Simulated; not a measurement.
# ZnClF: one molecule under many settings, part 2 of 2

Gaussian basis; the settings change from run to run. The steps go on from the part before.

## (7) LC-wPBE/aug-cc-pVDZ

Set apart from the defaults: multiplicity 3, atoms shaken by 0.03 Å, high accuracy, the search for lower states set to off.

in.yaml

```yaml
crystal:
  periodic: [false, false, false]
  atoms:
    - {symbol: F, position_ang: [-1.431897, 0.789329, -0.740047]}
    - {symbol: Zn, position_ang: [-0.113748, 0.048849, -0.003749]}
    - {symbol: Cl, position_ang: [1.585214, -0.853252, 0.751762]}
basis:
  gaussian: {orbitals: aug-cc-pVDZ}
magnetization: {spin_polarized: true, initial_magnetization: 2}
hamiltonian: {xc: {name: LC-wPBE}}
accuracy: high
scf: {lower_state_search: off}
```

Started as:

```bash
$ dft run in.yaml --threads 4 --pin off --events-out ev --progress --plain --max-ram 10444MiB
```

What it wrote:

```text
Functional definition: LC-wPBE
  name "LC-wPBE"
  cite "Vydrov & Scuseria, J. Chem. Phys. 125, 234109 (2006) doi:10.1063/1.2409292"
  cite "Heyd & Scuseria, J. Chem. Phys. 120, 7274 (2004) doi:10.1063/1.1668634"
  cite "Ernzerhof & Perdew, J. Chem. Phys. 109, 3313 (1998) doi:10.1063/1.476928"
  cite "Perdew, Burke & Ernzerhof, Phys. Rev. Lett. 77, 3865 (1996) doi:10.1103/PhysRevLett.77.3865"
  parent pbe
  parameter omega = 0.4/bohr
  exchange = pbe_x_sr(omega) + exact_x_lr(omega)
  correlation = pbe_c
these checks for a lower state are left out or cut short: stability, starts, cluster_reference, orbital_swaps, neighbouring_geometries, increment
2120 factors; integrals over basis functions are off by at most 4.4e-9 eV
540 factors; integrals over basis functions are off by at most 1.3e-9 eV
mean field evaluation 1: about -63641.5994 eV, gradient 3.8e1 eV
mean field evaluation 2: about -63626.0158 eV, gradient 8.3e1 eV
mean field evaluation 4: about -63645.6745 eV, gradient 5.5e0 eV
mean field evaluation 8: about -63645.8459 eV, gradient 6.3e-1 eV
mean field evaluation 16: about -63645.8688 eV, gradient 3.7e-2 eV
mean field evaluation 32: about -63645.8691 eV, gradient 7.4e-5 eV
mean field -63645.86912807 eV, -2338.9425497372 hartree, gradient 2.0e-8 eV, S^2 2.004883; 0 other end points of the search recorded, 0 dependent functions left out
reference -63645.86912807 eV, -2338.9425497372 hartree; 29, 27 occupied and 80, 82 virtual orbitals, 2120 factors
Total energy: -63645.86912807 eV, -2338.9425497372 hartree
Checks for a lower state left out: stability, starts, cluster_reference, orbital_swaps, neighbouring_geometries, increment
```

Run time: 11 s. Hardware: 4 threads of Arm Neoverse V1, shared host; peak memory 0.48 GiB.

⟨S²⟩ 2.005.

## (8) B97/aug-pcseg-2

This run has charge +1, multiplicity 2, the search for lower states set to off.

in.yaml

```yaml
crystal:
  periodic: [false, false, false]
  atoms:
    - {symbol: F, position_ang: [-1.496672, 0.787605, -0.739786]}
    - {symbol: Zn, position_ang: [-0.093403, 0.027100, -0.048639]}
    - {symbol: Cl, position_ang: [1.579175, -0.879504, 0.775126]}
basis:
  gaussian: {orbitals: aug-pcseg-2}
total_charge: 1
magnetization: {spin_polarized: true, initial_magnetization: 1}
hamiltonian: {xc: {name: B97}}
scf: {lower_state_search: off}
output: {forces: true}
```

Same command.

What it wrote:

```text
Functional definition: B97
  name "B97"
  cite "Becke, J. Chem. Phys. 107, 8554 (1997) doi:10.1063/1.475007"
  parameter cx = 0.1943
  parameter cx0 = 0.8094
  parameter cx1 = 0.5073
  parameter cx2 = 0.7481
  parameter css0 = 0.1737
  parameter css1 = 2.3487
  parameter css2 = -2.4868
  parameter cos0 = 0.9454
  parameter cos1 = 0.7471
  parameter cos2 = -4.5961
  exchange = spin_sum(e_x_unif_s*poly(b97_u_x, cx0, cx1, cx2)) + cx*exact_x
  correlation = spin_sum(e_c_pw_same_spin*poly(b97_u_same, css0, css1, css2))
      + integral(e_c_pw_opposite_spin*poly(b97_u_opposite, cos0, cos1, cos2))
these checks for a lower state are left out or cut short: stability, starts, cluster_reference, orbital_swaps, neighbouring_geometries, increment
1115 factors; their error is unknown
mean field evaluation 1: about -63634.1436 eV, gradient 6.8e1 eV
mean field evaluation 2: about -63390.4313 eV, gradient 1.9e2 eV
mean field evaluation 4: about -63635.1858 eV, gradient 5.5e1 eV
mean field evaluation 8: about -63647.6056 eV, gradient 2.0e0 eV
mean field evaluation 16: about -63647.8107 eV, gradient 1.7e-2 eV
mean field -63647.81071239 eV, -2339.0139016448 hartree, gradient 7.4e-6 eV, S^2 0.755838; 0 other end points of the search recorded, 0 dependent functions left out
the calculation of the forces begins
reference -63647.81074317 eV, -2339.0139027757 hartree; 28, 27 occupied and 149, 150 virtual orbitals, 1115 factors
Total energy: -63647.81074317 eV, -2339.0139027757 hartree
Atom 0 at    -1.496672     0.787605    -0.739786 Å, force     0.017303    -0.009341     0.008528 eV/Å
Atom 1 at    -0.093403     0.027100    -0.048639 Å, force    -1.042688     0.565110    -0.513548 eV/Å
Atom 2 at     1.579175    -0.879504     0.775126 Å, force     1.025385    -0.555769     0.505020 eV/Å
Dipole moment:     0.544819    -0.295253     0.268340 e Å
Checks for a lower state left out: stability, starts, cluster_reference, orbital_swaps, neighbouring_geometries, increment
```

It took 5.5 s on 4 threads of Arm Neoverse V1, shared host; peak memory 0.5 GiB.

Largest force 1.292 eV/Å, ⟨S²⟩ 0.756.

## (9) PBEsol/cc-pVDZ

Set apart from the defaults: charge +1, multiplicity 2.

Edit in.yaml of step 8 so:

```diff
@@ -7,7 +7,6 @@
 basis:
-  gaussian: {orbitals: aug-pcseg-2}
+  gaussian: {orbitals: cc-pVDZ}
 total_charge: 1
 magnetization: {spin_polarized: true, initial_magnetization: 1}
-hamiltonian: {xc: {name: B97}}
-scf: {lower_state_search: off}
+hamiltonian: {xc: {name: PBEsol}}
 output: {forces: true}
```

Same command.

What it wrote:

```text
Functional definition: PBEsol
  name "PBEsol"
  cite "Perdew et al., Phys. Rev. Lett. 100, 136406 (2008) doi:10.1103/PhysRevLett.100.136406"
  cite "Perdew, Burke & Ernzerhof, Phys. Rev. Lett. 77, 3865 (1996) doi:10.1103/PhysRevLett.77.3865"
  parent pbesol
  exchange = pbesol_x
  correlation = pbesol_c
892 factors; their error is unknown
mean field evaluation 1: about -63543.0623 eV, gradient 9.8e1 eV
mean field evaluation 2: about -63242.3857 eV, gradient 2.7e2 eV
mean field evaluation 4: about -63549.3600 eV, gradient 7.3e1 eV
mean field evaluation 8: about -63571.0614 eV, gradient 1.6e1 eV
mean field evaluation 16: about -63572.3655 eV, gradient 9.6e-5 eV
mean field evaluation 32: about -63572.3655 eV, gradient 2.7e-7 eV
mean field evaluation 64: about -63572.3655 eV, gradient 1.4e-5 eV
mean field evaluation 96: about -63571.8864 eV, gradient 9.5e-2 eV
mean field evaluation 128: about -63571.8865 eV, gradient 2.3e-6 eV
mean field evaluation 160: about -63572.3655 eV, gradient 2.0e-2 eV
mean field evaluation 192: about -63572.3347 eV, gradient 1.4e0 eV
mean field -63572.36552069 eV, -2336.2413419885 hartree, gradient 6.1e-6 eV, S^2 0.752325; 9 other end points of the search recorded, 0 dependent functions left out
the calculation of the forces begins
reference -63572.36557518 eV, -2336.2413439910 hartree; 28, 27 occupied and 47, 48 virtual orbitals, 892 factors
Total energy: -63572.36557518 eV, -2336.2413439910 hartree
Atom 0 at    -1.496672     0.787605    -0.739786 Å, force    -0.132055     0.071619    -0.065032 eV/Å
Atom 1 at    -0.093403     0.027100    -0.048639 Å, force    -0.413655     0.224134    -0.203744 eV/Å
Atom 2 at     1.579175    -0.879504     0.775126 Å, force     0.545710    -0.295753     0.268776 eV/Å
Dipole moment:     0.327431    -0.177435     0.161271 e Å
```

It took 16 s on 4 threads of Arm Neoverse V1, shared host.

Largest force 0.676 eV/Å, ⟨S²⟩ 0.752.

## (10) LC-wPBE/def2-TZVPD

This run has charge -1, multiplicity 2.

Edit in.yaml of step 9 so:

```diff
@@ -7,6 +7,6 @@
 basis:
-  gaussian: {orbitals: cc-pVDZ}
-total_charge: 1
+  gaussian: {orbitals: def2-TZVPD}
+total_charge: -1
 magnetization: {spin_polarized: true, initial_magnetization: 1}
-hamiltonian: {xc: {name: PBEsol}}
+hamiltonian: {xc: {name: LC-wPBE}}
 output: {forces: true}
```

The command is unchanged.

What it wrote:

```text
Functional definition: LC-wPBE
  name "LC-wPBE"
  cite "Vydrov & Scuseria, J. Chem. Phys. 125, 234109 (2006) doi:10.1063/1.2409292"
  cite "Heyd & Scuseria, J. Chem. Phys. 120, 7274 (2004) doi:10.1063/1.1668634"
  cite "Ernzerhof & Perdew, J. Chem. Phys. 109, 3313 (1998) doi:10.1063/1.476928"
  cite "Perdew, Burke & Ernzerhof, Phys. Rev. Lett. 77, 3865 (1996) doi:10.1103/PhysRevLett.77.3865"
  parent pbe
  parameter omega = 0.4/bohr
  exchange = pbe_x_sr(omega) + exact_x_lr(omega)
  correlation = pbe_c
941 factors; their error is unknown
245 factors; integrals over basis functions are off by at most 7.0e-5 eV
mean field evaluation 1: about -63650.6113 eV, gradient 2.7e1 eV
mean field evaluation 2: about -63649.7206 eV, gradient 4.5e1 eV
mean field evaluation 4: about -63652.2318 eV, gradient 1.3e0 eV
mean field evaluation 8: about -63652.2488 eV, gradient 1.1e-1 eV
mean field evaluation 16: about -63652.2127 eV, gradient 1.1e-3 eV
mean field evaluation 32: about -63651.7992 eV, gradient 4.4e0 eV
mean field -63652.21270800 eV, -2339.1756719998 hartree, gradient 2.2e-6 eV, S^2 0.752843; 6 other end points of the search recorded, 0 dependent functions left out
the calculation of the forces begins
reference -63652.21270801 eV, -2339.1756720000 hartree; 29, 28 occupied and 108, 109 virtual orbitals, 941 factors
Total energy: -63652.21270801 eV, -2339.1756720000 hartree
Atom 0 at    -1.496672     0.787605    -0.739786 Å, force    -1.953896     1.058381    -0.962433 eV/Å
Atom 1 at    -0.093403     0.027100    -0.048639 Å, force    -0.003446     0.003028    -0.001509 eV/Å
Atom 2 at     1.579175    -0.879504     0.775126 Å, force     1.957342    -1.061409     0.963941 eV/Å
Dipole moment:     0.164529    -0.089602     0.080964 e Å
```

Wall time 7.5 s (4 threads of Arm Neoverse V1, shared host); peak memory 0.37 GiB.

Largest force 2.426 eV/Å, ⟨S²⟩ 0.753.

## (11) The runs in one table

```
               level  charge  multiplicity  geometry  functions  energy (eV)   time
       wB97X/pcseg-2       0             1    shaken        120   -63665.108  1.8 s
     HSE06/def2-TZVP       0             3    shaken        116   -63643.800  8.5 s
    r2SCAN/def2-TZVP       1             2   relaxed        116   -63649.200   72 s
    SPW92/def2-mTZVP       0             1   relaxed         74   -63526.577  0.4 s
wB97X-V/x2c-TZVPPall       0             1   relaxed        137   -64146.625    3 s
 LC-wPBE/aug-cc-pVDZ       0             3    shaken        109   -63645.869   11 s
     B97/aug-pcseg-2       1             2   relaxed        177   -63647.811  5.5 s
      PBEsol/cc-pVDZ       1             2   relaxed         75   -63572.366   16 s
  LC-wPBE/def2-TZVPD      -1             2   relaxed        137   -63652.213  7.5 s
```

## (12) Results

The summary covers parts 1 to 2.

```
                                         quantity                    value
                                             runs                        9
                                         quickest  SPW92/def2-mTZVP, 0.4 s
                                          slowest   r2SCAN/def2-TZVP, 72 s
spread of total energies, same state and geometry                 620.0 eV
                  dipole, same state and geometry           0.55 to 0.59 D
```

What this shows: Run time spans a factor of 180, from SPW92/def2-mTZVP to r2SCAN/def2-TZVP. The jobs differ in tasks and options as well as level. The totals spread over 620 eV; they can't be compared across methods or bases. Some of these runs are scalar-relativistic and others not, which shifts the totals of all-electron atoms past neon by eV; core potentials, where a basis has them, take the core out of the total altogether. At the PBE0-D4/def2-TZVP geometry and in the same state, runs without warnings or point charges leave forces up to 0.57 eV/Å (SPW92/def2-mTZVP).
